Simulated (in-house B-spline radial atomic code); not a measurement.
# Th³⁷⁺: excited configurations

Aim: the energies of several excited configurations of Th³⁷⁺ above a reference configuration, each from its own self-consistent run.

Program: in-house B-spline radial atomic code version 1. Level of theory: Dirac-Hartree-Fock, average of configuration, Fermi nucleus, basis-set limit. These are calculated values, not measurements, unless marked.

### 1 Starting point

- element: thorium (Z = 90)
- charge: +37
- electrons: 53
- configuration: [Kr] 4d10 4f7
- Hamiltonian: Dirac-Coulomb
- nucleus: Fermi, rms radius 5.785 fm

The outer shells:

[Kr] 4d10 4f7
```
[Kr] core
4d [↑↓][↑↓][↑↓][↑↓][↑↓]
4f [↑ ][↑ ][↑ ][↑ ][↑ ][↑ ][↑ ]
```

The boxes draw the filling by Hund's rule, which heavy ions in jj coupling don't follow; these runs average over all states of the configuration.

Settings of the run:

```ini
Z = 90
electrons = 53.0
configuration = [Kr] 4d10 4f7
hamiltonian = dirac
method = hf
spin_polarised = False
nucleus = fermi
rms_radius = 5.7848
mass_number = 232
atomic_mass = 232.038053606
speed_of_light = 137.035999084
```

From the earlier run of the reference: total energy -25757.450892 hartree. Levels, eight at most:

| orbital | occupation | energy (eV) | <r> (bohr) |
| --- | --- | --- | --- |
| 3d5/2 | 6 | -4735.55 | 0.1435 |
| 4s1/2 | 2 | -2613.33 | 0.3211 |
| 4p1/2 | 2 | -2454.28 | 0.3184 |
| 4p3/2 | 4 | -2225.32 | 0.3477 |
| 4d3/2 | 4 | -1969.90 | 0.3401 |
| 4d5/2 | 6 | -1925.32 | 0.3487 |
| 4f5/2 | 3 | -1615.54 | 0.3248 |
| 4f7/2 | 4 | -1603.43 | 0.3287 |

### 2 [Kr] 4d9 4f7 6s1

Settings: those of step 1 with these lines changed.

```diff
@@ -2,3 +2,3 @@
 electrons = 53.0
-configuration = [Kr] 4d10 4f7
+configuration = [Kr] 4d9 4f7 6s1
 hamiltonian = dirac
```

Main fields of the result record, rounded:

```text
{
  "status": "converged",
  "scf [iteration, energy, orbital gradient]": [
    [1, -25590.7588433, 5.32],
    [2, -25707.520504, 1.56],
    [3, -25715.5426142, 0.564],
    [4, -25716.6505309, 0.207],
    [5, -25716.8081625, 0.0551],
    [6, -25716.8213614, 0.00196],
    [7, -25716.8213728, 2.23e-05],
    [8, -25716.8213728, 2.81e-07]
  ],
  "energy [hartree]": {"total": -25716.8213728, "kinetic": 31228.5211289, "nuclear": -63276.9178024, "coulomb": 6715.6394389, "exact_exchange": -384.064138139},
  "breit [hartree]": {"gaunt": 38.25067, "retardation": -4.016387, "frequency_dependence": -0.8980719},
  "qed [hartree]": {"self_energy": 30.79914, "uehling": -7.427143, "wichmann_kroll": 0.3855038},
  "recoil [hartree]": 0.03568344,
  "total_with_corrections [hartree]": -25659.6919841,
  "orbitals [hartree, bohr; first row names the columns]": [
    ["name", "occ", "eps", "<r>"],
    ["1s1/2", 2.0, -4111.0797, 0.014104],
    ["2s1/2", 2.0, -810.85853, 0.058431],
    ["2p1/2", 2.0, -782.27302, 0.047514],
    ["2p3/2", 4.0, -655.89908, 0.05742],
    ["3s1/2", 2.0, -244.31536, 0.15134],
    ["3p1/2", 2.0, -231.43752, 0.14245],
    ["3p3/2", 4.0, -201.91278, 0.15988],
    ["3d3/2", 4.0, -181.61531, 0.13832],
    ["3d5/2", 6.0, -175.59776, 0.14351],
    ["4s1/2", 2.0, -97.200309, 0.32006],
    ["4p1/2", 2.0, -91.317631, 0.31735],
    ["4p3/2", 4.0, -82.83637, 0.34636],
    ["4d3/2", 3.6, -73.550392, 0.33816],
    ["4d5/2", 5.4, -71.895523, 0.34668],
    ["4f5/2", 3.0, -60.534932, 0.32237],
    ["4f7/2", 4.0, -60.08348, 0.32612],
    ["6s1/2", 1.0, -30.685313, 0.93723]
  ],
  "sum_r [bohr^k]": {"-1": 703.2006, "1": 12.06981, "2": 4.520454},
  "energy_minus_base [hartree]": 40.6295192,
  "energy_minus_base_with_corrections [hartree]": 40.6118277
}
```

Run time: 0.71 s. Hardware: 1 thread, shared host.

energy_minus_base is the energy less that of the reference run.

### 3 Run with [Kr] 4d9 4f7 8g1

Settings: those of step 2 with these lines changed.

```diff
@@ -2,3 +2,3 @@
 electrons = 53.0
-configuration = [Kr] 4d9 4f7 6s1
+configuration = [Kr] 4d9 4f7 8g1
 hamiltonian = dirac
```

Result record:

```text
{
  "status": "converged",
  "scf [iteration, energy, orbital gradient]": [
    [1, -25570.9648061, 5.25],
    [2, -25688.597722, 1.56],
    [3, -25696.5560478, 0.567],
    [4, -25697.6605123, 0.205],
    [5, -25697.8188223, 0.0551],
    [6, -25697.8318704, 0.00191],
    [7, -25697.831883, 2.69e-05],
    [8, -25697.831883, 2.6e-07]
  ],
  "energy [hartree]": {"total": -25697.831883, "kinetic": 31204.3039637, "nuclear": -63200.5126297, "coulomb": 6682.2060537, "exact_exchange": -383.829270746},
  "breit [hartree]": {"gaunt": 38.22689, "retardation": -4.013362, "frequency_dependence": -0.8985059},
  "qed [hartree]": {"self_energy": 30.77724, "uehling": -7.421842, "wichmann_kroll": 0.3852436},
  "recoil [hartree]": 0.03564855,
  "total_with_corrections [hartree]": -25640.7405687,
  "orbitals [hartree, bohr; first row names the columns]": [
    ["name", "occ", "eps", "<r>"],
    ["1s1/2", 2.0, -4111.8409, 0.014104],
    ["2s1/2", 2.0, -811.5585, 0.058431],
    ["2p1/2", 2.0, -782.9914, 0.047512],
    ["2p3/2", 4.0, -656.60792, 0.057418],
    ["3s1/2", 2.0, -244.95822, 0.15133],
    ["3p1/2", 2.0, -232.09455, 0.14244],
    ["3p3/2", 4.0, -202.56195, 0.15986],
    ["3d3/2", 4.0, -182.2763, 0.13829],
    ["3d5/2", 6.0, -176.25625, 0.14349],
    ["4s1/2", 2.0, -97.781067, 0.32003],
    ["4p1/2", 2.0, -91.912326, 0.31724],
    ["4p3/2", 4.0, -83.423294, 0.3462],
    ["4d3/2", 3.6, -74.143503, 0.33796],
    ["4d5/2", 5.4, -72.486264, 0.34647],
    ["4f5/2", 3.0, -61.134193, 0.32209],
    ["4f7/2", 4.0, -60.681669, 0.32583],
    ["8g7/2", 0.44444, -11.69985, 2.1632],
    ["8g9/2", 0.55556, -11.689407, 2.1657]
  ],
  "sum_r [bohr^k]": {"-1": 702.3515, "1": 13.29201, "2": 8.853297},
  "energy_minus_base [hartree]": 59.619009,
  "energy_minus_base_with_corrections [hartree]": 59.563243
}
```

Run time: 1 s. Hardware: 1 thread, shared host.

### 4 Run with [Kr] 4d9 4f7 6p1

Settings: those of step 3 with these lines changed.

```diff
@@ -2,3 +2,3 @@
 electrons = 53.0
-configuration = [Kr] 4d9 4f7 8g1
+configuration = [Kr] 4d9 4f7 6p1
 hamiltonian = dirac
```

Result record:

```text
{
  "status": "converged",
  "scf [iteration, energy, orbital gradient]": [
    [1, -25588.4400758, 5.24],
    [2, -25705.0315789, 1.56],
    [3, -25713.2435119, 0.563],
    [4, -25714.3694702, 0.203],
    [5, -25714.5277012, 0.0554],
    [6, -25714.5413133, 0.00201],
    [7, -25714.5413258, 2.42e-05],
    [8, -25714.5413258, 2.93e-07]
  ],
  "energy [hartree]": {"total": -25714.5413258, "kinetic": 31223.1832602, "nuclear": -63266.821949, "coulomb": 6713.12817103, "exact_exchange": -384.03080805},
  "breit [hartree]": {"gaunt": 38.25546, "retardation": -4.017926, "frequency_dependence": -0.8996051},
  "qed [hartree]": {"self_energy": 30.7799, "uehling": -7.421992, "wichmann_kroll": 0.385256},
  "recoil [hartree]": 0.03566138,
  "total_with_corrections [hartree]": -25657.4245808,
  "orbitals [hartree, bohr; first row names the columns]": [
    ["name", "occ", "eps", "<r>"],
    ["1s1/2", 2.0, -4111.1206, 0.014104],
    ["2s1/2", 2.0, -810.8953, 0.058433],
    ["2p1/2", 2.0, -782.31926, 0.047514],
    ["2p3/2", 4.0, -655.94579, 0.05742],
    ["3s1/2", 2.0, -244.35509, 0.15135],
    ["3p1/2", 2.0, -231.48893, 0.14245],
    ["3p3/2", 4.0, -201.96413, 0.15988],
    ["3d3/2", 4.0, -181.66504, 0.13832],
    ["3d5/2", 6.0, -175.64757, 0.14351],
    ["4s1/2", 2.0, -97.236973, 0.32011],
    ["4p1/2", 2.0, -91.368879, 0.31732],
    ["4p3/2", 4.0, -82.88671, 0.34632],
    ["4d3/2", 3.6, -73.599157, 0.33815],
    ["4d5/2", 5.4, -71.944015, 0.34666],
    ["4f5/2", 3.0, -60.584086, 0.32235],
    ["4f7/2", 4.0, -60.132484, 0.3261],
    ["6p1/2", 0.33333, -29.38587, 0.95438],
    ["6p3/2", 0.66667, -27.914594, 1.0056]
  ],
  "sum_r [bohr^k]": {"-1": 703.0883, "1": 12.12066, "2": 4.633443},
  "energy_minus_base [hartree]": 42.9095661,
  "energy_minus_base_with_corrections [hartree]": 42.8792309
}
```

Wall time 0.76 s (1 thread, shared host).

### 5 Run with [Kr] 4d9 4f7 5g1

Settings: those of step 4 with these lines changed.

```diff
@@ -2,3 +2,3 @@
 electrons = 53.0
-configuration = [Kr] 4d9 4f7 6p1
+configuration = [Kr] 4d9 4f7 5g1
 hamiltonian = dirac
```

Result record:

```text
{
  "status": "converged",
  "scf [iteration, energy, orbital gradient]": [
    [1, -25589.8986464, 5.24],
    [2, -25706.4945495, 1.57],
    [3, -25714.9077999, 0.563],
    [4, -25716.0496527, 0.202],
    [5, -25716.2091241, 0.0553],
    [6, -25716.2228722, 0.00182],
    [7, -25716.2228852, 2.13e-05],
    [8, -25716.2228852, 4.53e-07]
  ],
  "energy [hartree]": {"total": -25716.2228852, "kinetic": 31222.5813612, "nuclear": -63288.2825633, "coulomb": 6733.61335459, "exact_exchange": -384.135037694},
  "breit [hartree]": {"gaunt": 38.2269, "retardation": -4.013633, "frequency_dependence": -0.8984469},
  "qed [hartree]": {"self_energy": 30.77695, "uehling": -7.421802, "wichmann_kroll": 0.3852415},
  "recoil [hartree]": 0.03567032,
  "total_with_corrections [hartree]": -25659.1320042,
  "orbitals [hartree, bohr; first row names the columns]": [
    ["name", "occ", "eps", "<r>"],
    ["1s1/2", 2.0, -4110.8645, 0.014104],
    ["2s1/2", 2.0, -810.57747, 0.058431],
    ["2p1/2", 2.0, -782.01156, 0.047512],
    ["2p3/2", 4.0, -655.62682, 0.057418],
    ["3s1/2", 2.0, -243.96514, 0.15133],
    ["3p1/2", 2.0, -231.10258, 0.14243],
    ["3p3/2", 4.0, -201.56781, 0.15986],
    ["3d3/2", 4.0, -181.2849, 0.13829],
    ["3d5/2", 6.0, -175.26416, 0.14348],
    ["4s1/2", 2.0, -96.792642, 0.32015],
    ["4p1/2", 2.0, -90.925201, 0.31738],
    ["4p3/2", 4.0, -82.445892, 0.34645],
    ["4d3/2", 3.6, -73.168032, 0.33828],
    ["4d5/2", 5.4, -71.513792, 0.34683],
    ["4f5/2", 3.0, -60.159648, 0.32257],
    ["4f7/2", 4.0, -59.708101, 0.32634],
    ["5g7/2", 0.44444, -30.102984, 0.66185],
    ["5g9/2", 0.55556, -30.077653, 0.66317]
  ],
  "sum_r [bohr^k]": {"-1": 703.3267, "1": 11.79794, "2": 4.030915},
  "energy_minus_base [hartree]": 41.2280068,
  "energy_minus_base_with_corrections [hartree]": 41.1718075
}
```

It took 0.84 s on 1 thread, shared host.

### 6 [Kr] 4d9 4f7 7s1

Settings: those of step 5 with these lines changed.

```diff
@@ -2,3 +2,3 @@
 electrons = 53.0
-configuration = [Kr] 4d9 4f7 5g1
+configuration = [Kr] 4d9 4f7 7s1
 hamiltonian = dirac
```

Result record:

```text
{
  "status": "converged",
  "scf [iteration, energy, orbital gradient]": [
    [1, -25580.700616, 5.24],
    [2, -25697.9145285, 1.56],
    [3, -25705.893029, 0.565],
    [4, -25706.9978449, 0.205],
    [5, -25707.1557245, 0.0551],
    [6, -25707.1688189, 0.00191],
    [7, -25707.1688306, 2.28e-05],
    [8, -25707.1688306, 3.04e-07]
  ],
  "energy [hartree]": {"total": -25707.1688306, "kinetic": 31216.6270977, "nuclear": -63237.2095339, "coulomb": 6697.32930007, "exact_exchange": -383.915694494},
  "breit [hartree]": {"gaunt": 38.24034, "retardation": -4.01506, "frequency_dependence": -0.8982723},
  "qed [hartree]": {"self_energy": 30.78967, "uehling": -7.424845, "wichmann_kroll": 0.385391},
  "recoil [hartree]": 0.03566705,
  "total_with_corrections [hartree]": -25650.055939,
  "orbitals [hartree, bohr; first row names the columns]": [
    ["name", "occ", "eps", "<r>"],
    ["1s1/2", 2.0, -4111.4829, 0.014104],
    ["2s1/2", 2.0, -811.23598, 0.058431],
    ["2p1/2", 2.0, -782.65832, 0.047513],
    ["2p3/2", 4.0, -656.28045, 0.05742],
    ["3s1/2", 2.0, -244.66938, 0.15134],
    ["3p1/2", 2.0, -231.79782, 0.14244],
    ["3p3/2", 4.0, -202.26982, 0.15987],
    ["3d3/2", 4.0, -181.9773, 0.13831],
    ["3d5/2", 6.0, -175.95873, 0.1435],
    ["4s1/2", 2.0, -97.521982, 0.32003],
    ["4p1/2", 2.0, -91.646342, 0.31728],
    ["4p3/2", 4.0, -83.159849, 0.34625],
    ["4d3/2", 3.6, -73.877003, 0.33803],
    ["4d5/2", 5.4, -72.22059, 0.34654],
    ["4f5/2", 3.0, -60.865175, 0.32219],
    ["4f7/2", 4.0, -60.413087, 0.32593],
    ["7s1/2", 1.0, -21.031388, 1.3619]
  ],
  "sum_r [bohr^k]": {"-1": 702.7593, "1": 12.49107, "2": 5.60439},
  "energy_minus_base [hartree]": 50.2820614,
  "energy_minus_base_with_corrections [hartree]": 50.2478728
}
```

Run time: 0.72 s. Hardware: 1 thread, shared host.

### 7 The excitation energies

| net move | configuration | energy above the reference (eV) | with Breit, QED, recoil (eV) | largest <r> (bohr) |
| --- | --- | --- | --- | --- |
| 4d → 6s | [Kr] 4d9 4f7 6s1 | 1105.59 | 1105.10 | 0.937 |
| 4d → 5g | [Kr] 4d9 4f7 5g1 | 1121.87 | 1120.34 | 0.663 |
| 4d → 6p | [Kr] 4d9 4f7 6p1 | 1167.63 | 1166.80 | 1.01 |
| 4d → 7s | [Kr] 4d9 4f7 7s1 | 1368.24 | 1367.31 | 1.36 |
| 4d → 8g | [Kr] 4d9 4f7 8g1 | 1622.32 | 1620.80 | 2.17 |

Quantum defects of the promoted electron, δ = n − ζ/√(−2ε) with ζ = 38 and ε its orbital energy in hartree:

| promotion | δ |
| --- | --- |
| 4d → 6s | 1.149 |
| 4d → 5g | 0.101 |
| 4d → 6p | 0.958 |
| 4d → 7s | 1.141 |
| 4d → 8g | 0.142 |

The lowest of them is 4d → 6s at 1105.59 eV and the highest 4d → 8g at 1622.32 eV. These are averages over configurations, without correlation, not spectroscopic levels.
